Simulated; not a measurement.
# C2H3BBr2: single points with varied inputs

How do the results and run time of C2H3BBr2 respond when the settings are drawn wide?

Computed with an electronic-structure code, Gaussian basis. Level: the settings change from run to run.

## (1) The relaxed structure

An earlier PBE0-D4 in a triple-zeta def2 set relaxation fixed the geometry.

SMILES `BrB1CC1Br`, 8 atoms, charge 0, spin multiplicity 1.

Atoms are counted from 1 here; the program's logs count them from 0.

Bond lengths: Br1–B2 1.863 Å, B2–C3 1.517 Å, B2–C4 1.517 Å, C3–C4 1.545 Å, C3–H6 1.087 Å, C3–H7 1.087 Å, C4–Br5 1.919 Å, C4–H8 1.083 Å. Angles: Br1–B2–C3 150.1°, Br1–B2–C4 147.9°, C3–B2–C4 61.2°, B2–C3–C4 59.4°, B2–C3–H6 122.1°, B2–C3–H7 119.0°, C4–C3–H6 114.4°, C4–C3–H7 118.6°, H6–C3–H7 112.9°, B2–C4–C3 59.4°, B2–C4–Br5 117.5°, B2–C4–H8 124.6°, C3–C4–Br5 118.5°, C3–C4–H8 116.9°, Br5–C4–H8 111.0°.

## (2) HF/6-31G*

Contents of in.yaml:

```yaml
crystal:
  periodic: [false, false, false]
  atoms:
    - {symbol: Br, position_ang: [-2.597223, -0.247236, 0.996956]}
    - {symbol: B, position_ang: [-0.839346, -0.215661, 0.382070]}
    - {symbol: C, position_ang: [0.644346, -0.042965, 0.648334]}
    - {symbol: C, position_ang: [0.107776, -0.118571, -0.798639]}
    - {symbol: Br, position_ang: [0.059719, 1.490759, -1.842845]}
    - {symbol: H, position_ang: [1.280748, -0.875908, 0.935097]}
    - {symbol: H, position_ang: [1.004911, 0.912767, 1.021347]}
    - {symbol: H, position_ang: [0.431170, -0.960286, -1.398119]}
basis:
  gaussian: {orbitals: "6-31G*"}
hamiltonian: {xc: {name: HF}}
output: {forces: true}
```

Run with:

```bash
$ dft run in.yaml --threads 4 --pin off --events-out ev --progress --plain --max-ram 10444MiB
```

What it wrote:

```text
Functional definition: HF
  name "HF"
  cite "Fock, Z. Phys. 61, 126 (1930) doi:10.1007/BF01340294"
  parent pbe
  exchange = exact_x
  correlation = 0
1185 factors; integrals over basis functions are off by at most 1.1e-3 eV
mean field evaluation 1: about -142758.8341 eV, gradient 2.3e1 eV
mean field evaluation 2: about -142758.8718 eV, gradient 2.3e1 eV
mean field evaluation 4: about -142760.6413 eV, gradient 2.8e0 eV
mean field evaluation 8: about -142760.6763 eV, gradient 1.9e-1 eV
mean field -142760.67651817 eV, -5246.3580953807 hartree, gradient 1.7e-5 eV, S^2 0.000000; 0 other end points of the search recorded, 0 dependent functions left out
the calculation of the forces begins
reference -142760.67651817 eV, -5246.3580953807 hartree; 45, 45 occupied and 76, 76 virtual orbitals, 1185 factors
Total energy: -142760.67651817 eV, -5246.3580953807 hartree
Atom 0 at    -2.597223    -0.247236     0.996956 Å, force    -0.473921    -0.036504     0.167041 eV/Å
Atom 1 at    -0.839346    -0.215661     0.382070 Å, force     0.140685    -0.107618    -0.010870 eV/Å
Atom 2 at     0.644346    -0.042965     0.648334 Å, force     0.479535     0.087042     0.307075 eV/Å
Atom 3 at     0.107776    -0.118571    -0.798639 Å, force     0.209368    -0.356849    -0.263886 eV/Å
Atom 4 at     0.059719     1.490759    -1.842845 Å, force     0.034385     0.212588    -0.190609 eV/Å
Atom 5 at     1.280748    -0.875908     0.935097 Å, force    -0.192801     0.204283    -0.062878 eV/Å
Atom 6 at     1.004911     0.912767     1.021347 Å, force    -0.069458    -0.270105    -0.151789 eV/Å
Atom 7 at     0.431170    -0.960286    -1.398119 Å, force    -0.127793     0.267163     0.205915 eV/Å
Dipole moment:     0.195708    -0.330817     0.225498 e Å
```

It took 1.1 s on 4 threads, shared host; peak memory 0.29 GiB.

Largest force 0.576 eV/Å, dipole 2.14 D.

## (3) RPBE/aug-cc-pVDZ

Options: a grid of angular degree 23.

Edit in.yaml of step 2 so:

```diff
@@ -12,4 +12,4 @@
 basis:
-  gaussian: {orbitals: "6-31G*"}
-hamiltonian: {xc: {name: HF}}
+  gaussian: {orbitals: aug-cc-pVDZ, final_grid: {core_spheres: 8, valence_spheres: 7, degree: 23}}
+hamiltonian: {xc: {name: RPBE}}
 output: {forces: true}
```

The command is unchanged.

What it wrote (excerpt; [...] marks lines left out):

```text
Functional definition: RPBE
  name "RPBE"
  cite "Hammer, Hansen & Nørskov, Phys. Rev. B 59, 7413 (1999) doi:10.1103/PhysRevB.59.7413"
  cite "Perdew, Burke & Ernzerhof, Phys. Rev. Lett. 77, 3865 (1996) doi:10.1103/PhysRevLett.77.3865"
[...]
1737 factors; their error is unknown
[...]
mean field -142882.16860729 eV, -5250.8228473056 hartree, gradient 5.3e-5 eV, S^2 0.000000; 0 other end points of the search recorded, 0 dependent functions left out
[...]
reference -142882.16868355 eV, -5250.8228501082 hartree; 45, 45 occupied and 123, 123 virtual orbitals, 1737 factors
Total energy: -142882.16868355 eV, -5250.8228501082 hartree
Atom 0 at    -2.597223    -0.247236     0.996956 Å, force    -0.587414    -0.017717     0.215977 eV/Å
Atom 1 at    -0.839346    -0.215661     0.382070 Å, force    -0.365142    -0.106511     0.172600 eV/Å
Atom 2 at     0.644346    -0.042965     0.648334 Å, force     0.288449     0.019369     0.309238 eV/Å
Atom 3 at     0.107776    -0.118571    -0.798639 Å, force    -0.010575    -0.150155    -0.271760 eV/Å
Atom 4 at     0.059719     1.490759    -1.842845 Å, force     0.001874     0.627910    -0.478584 eV/Å
Atom 5 at     1.280748    -0.875908     0.935097 Å, force     0.317474    -0.367266     0.141510 eV/Å
Atom 6 at     1.004911     0.912767     1.021347 Å, force     0.180067     0.413425     0.216398 eV/Å
Atom 7 at     0.431170    -0.960286    -1.398119 Å, force     0.175267    -0.419056    -0.305379 eV/Å
Dipole moment:     0.135586    -0.269994     0.196952 e Å
```

Wall time 0.85 s (4 threads, shared host); peak memory 0.28 GiB.

Largest force 0.790 eV/Å, dipole 1.73 D.

## (4) SPW92/x2c-TZVPPall

Set apart from the defaults: atoms shaken by 0.03 Å.

Contents of in.yaml:

```yaml
crystal:
  periodic: [false, false, false]
  atoms:
    - {symbol: Br, position_ang: [-2.584185, -0.291384, 1.037205]}
    - {symbol: B, position_ang: [-0.888799, -0.170729, 0.430944]}
    - {symbol: C, position_ang: [0.654610, -0.054993, 0.625344]}
    - {symbol: C, position_ang: [0.076338, -0.092838, -0.798081]}
    - {symbol: Br, position_ang: [0.040159, 1.517678, -1.836982]}
    - {symbol: H, position_ang: [1.292121, -0.849493, 0.941211]}
    - {symbol: H, position_ang: [0.975101, 0.930324, 0.974872]}
    - {symbol: H, position_ang: [0.416870, -0.980726, -1.407705]}
basis:
  gaussian: {orbitals: x2c-TZVPPall}
hamiltonian: {xc: {name: SPW92}}
```

The command is unchanged.

What it wrote:

```text
Functional definition: SPW92
  name "SPW92"
  cite "Dirac, Proc. Camb. Phil. Soc. 26, 376 (1930) doi:10.1017/S0305004100016108"
  cite "Slater, Phys. Rev. 81, 385 (1951) doi:10.1103/PhysRev.81.385"
  cite "Perdew & Wang, Phys. Rev. B 45, 13244 (1992) doi:10.1103/PhysRevB.45.13244"
  exchange = slater_x
  correlation = pw_c
1463 factors; their error is unknown
mean field evaluation 1: about -144392.0733 eV, gradient 9.0e1 eV
mean field evaluation 2: about -144272.6282 eV, gradient 2.0e2 eV
mean field evaluation 4: about -144409.8612 eV, gradient 2.2e1 eV
mean field evaluation 8: about -144410.9921 eV, gradient 1.3e-1 eV
mean field evaluation 16: about -144410.9611 eV, gradient 5.2e-4 eV
mean field -144410.96111412 eV, -5307.0049356790 hartree, gradient 4.4e-5 eV, S^2 0.000000; 0 other end points of the search recorded, 0 dependent functions left out
reference -144410.96114889 eV, -5307.0049369566 hartree; 45, 45 occupied and 186, 186 virtual orbitals, 1463 factors
Total energy: -144410.96114889 eV, -5307.0049369566 hartree
Relativity: scalar
```

It took 0.9 s on 4 threads, shared host; peak memory 0.34 GiB.

## (5) BLYP/def2-TZVP

This run has a point charge of 1.00 e beside it, D4 dispersion, relativity set to scalar.

Contents of in.yaml:

```yaml
crystal:
  periodic: [false, false, false]
  atoms:
    - {symbol: Br, position_ang: [-2.597223, -0.247236, 0.996956]}
    - {symbol: B, position_ang: [-0.839346, -0.215661, 0.382070]}
    - {symbol: C, position_ang: [0.644346, -0.042965, 0.648334]}
    - {symbol: C, position_ang: [0.107776, -0.118571, -0.798639]}
    - {symbol: Br, position_ang: [0.059719, 1.490759, -1.842845]}
    - {symbol: H, position_ang: [1.280748, -0.875908, 0.935097]}
    - {symbol: H, position_ang: [1.004911, 0.912767, 1.021347]}
    - {symbol: H, position_ang: [0.431170, -0.960286, -1.398119]}
basis:
  gaussian: {orbitals: def2-TZVP, point_charges: [{charge: 1.00, position_ang: [5.422, -0.704, 0.534]}]}
hamiltonian: {xc: {name: BLYP}, dispersion: d4, pseudopotentials: {relativity: scalar}}
output: {forces: true}
```

The command is unchanged.

What it wrote (excerpt; [...] marks lines left out):

```text
Functional definition: BLYP
  name "BLYP"
  cite "Becke, Phys. Rev. A 38, 3098 (1988) doi:10.1103/PhysRevA.38.3098"
  cite "Lee, Yang & Parr, Phys. Rev. B 37, 785 (1988) doi:10.1103/PhysRevB.37.785"
[...]
1413 factors; their error is unknown
[...]
mean field -144239.24198093 eV, -5300.6943739294 hartree, gradient 3.1e-5 eV, S^2 0.000000; 0 other end points of the search recorded, 0 dependent functions left out
[...]
reference -144239.24233520 eV, -5300.6943869486 hartree; 45, 45 occupied and 162, 162 virtual orbitals, 1413 factors
Total energy: -144239.72065099 eV, -5300.7119647298 hartree
Relativity: scalar
Atom 0 at    -2.597223    -0.247236     0.996956 Å, force    -0.039463     0.004005     0.030264 eV/Å
Atom 1 at    -0.839346    -0.215661     0.382070 Å, force    -0.484587    -0.105103     0.020188 eV/Å
Atom 2 at     0.644346    -0.042965     0.648334 Å, force     0.510337     0.076099     0.349644 eV/Å
Atom 3 at     0.107776    -0.118571    -0.798639 Å, force    -0.106610    -0.370586    -0.129790 eV/Å
Atom 4 at     0.059719     1.490759    -1.842845 Å, force     0.025070     0.557998    -0.390188 eV/Å
Atom 5 at     1.280748    -0.875908     0.935097 Å, force     0.075880    -0.214373     0.130904 eV/Å
Atom 6 at     1.004911     0.912767     1.021347 Å, force     0.037519     0.181228     0.109765 eV/Å
Atom 7 at     0.431170    -0.960286    -1.398119 Å, force     0.001675    -0.159407    -0.105425 eV/Å
Dipole moment:    -0.195882    -0.208041     0.152072 e Å
```

Wall time 1.6 s (4 threads, shared host); peak memory 0.3 GiB.

Largest force 0.681 eV/Å, dipole 1.55 D.

## (6) revPBE0/def2-SVP

Options: charge -1, multiplicity 2, restricted open-shell orbitals, atoms shaken by 0.15 Å, finite nuclei, the search for lower states set to light.

Contents of in.yaml:

```yaml
crystal:
  periodic: [false, false, false]
  atoms:
    - {symbol: Br, position_ang: [-2.485003, -0.256967, 0.995475]}
    - {symbol: B, position_ang: [-0.876343, -0.457442, 0.554098]}
    - {symbol: C, position_ang: [0.656970, 0.239619, 0.781788]}
    - {symbol: C, position_ang: [0.109962, -0.090799, -0.821927]}
    - {symbol: Br, position_ang: [-0.117015, 1.331522, -1.601409]}
    - {symbol: H, position_ang: [1.273234, -0.759491, 0.796432]}
    - {symbol: H, position_ang: [0.987846, 0.975928, 1.144834]}
    - {symbol: H, position_ang: [0.557368, -0.814898, -1.350892]}
basis:
  gaussian: {orbitals: def2-SVP, nuclear_model: gaussian}
total_charge: -1
magnetization: {spin_polarized: false, initial_magnetization: 1}
hamiltonian: {xc: {name: revPBE0}}
scf: {lower_state_search: light}
output: {forces: true}
```

Launched as before.

What it wrote (excerpt; [...] marks lines left out):

```text
Functional definition: revPBE0
  name "revPBE0"
  cite "Zhang & Yang, Phys. Rev. Lett. 80, 890 (1998) doi:10.1103/PhysRevLett.80.890"
  cite "Adamo & Barone, J. Chem. Phys. 110, 6158 (1999) doi:10.1063/1.478522"
  cite "Perdew, Burke & Ernzerhof, Phys. Rev. Lett. 77, 3865 (1996) doi:10.1103/PhysRevLett.77.3865"
[...]
1195 factors; integrals over basis functions are off by at most 1.2e-3 eV
[...]
mean field -142856.58680188 eV, -5249.8827332966 hartree, gradient 4.8e-5 eV, S^2 0.750000; 0 other end points of the search recorded, 0 dependent functions left out
[...]
reference -142856.58683177 eV, -5249.8827343951 hartree; 46, 45 occupied and 75, 76 virtual orbitals, 1195 factors
Total energy: -142856.58683177 eV, -5249.8827343951 hartree
Atom 0 at    -2.485003    -0.256967     0.995475 Å, force    -8.473543     1.543780     2.183911 eV/Å
Atom 1 at    -0.876343    -0.457442     0.554098 Å, force    11.198673    -0.790229    -3.270014 eV/Å
Atom 2 at     0.656970     0.239619     0.781788 Å, force    -6.629492   -17.182647    -7.726840 eV/Å
Atom 3 at     0.109962    -0.090799    -0.821927 Å, force    -1.546336    -3.919708    10.819489 eV/Å
Atom 4 at    -0.117015     1.331522    -1.601409 Å, force    -1.777344     9.387189    -6.138232 eV/Å
Atom 5 at     1.273234    -0.759491     0.796432 Å, force    -0.295842     2.109525     1.142358 eV/Å
Atom 6 at     0.987846     0.975928     1.144834 Å, force     5.288455    11.954371     4.906942 eV/Å
Atom 7 at     0.557368    -0.814898    -1.350892 Å, force     2.235428    -3.102281    -1.917615 eV/Å
Dipole moment:    -0.204130     0.415715    -0.330157 e Å
```

Wall time 2 s (4 threads, shared host); peak memory 0.62 GiB.

Largest force 19.972 eV/Å.

(Part 1 of 2 ends here.)
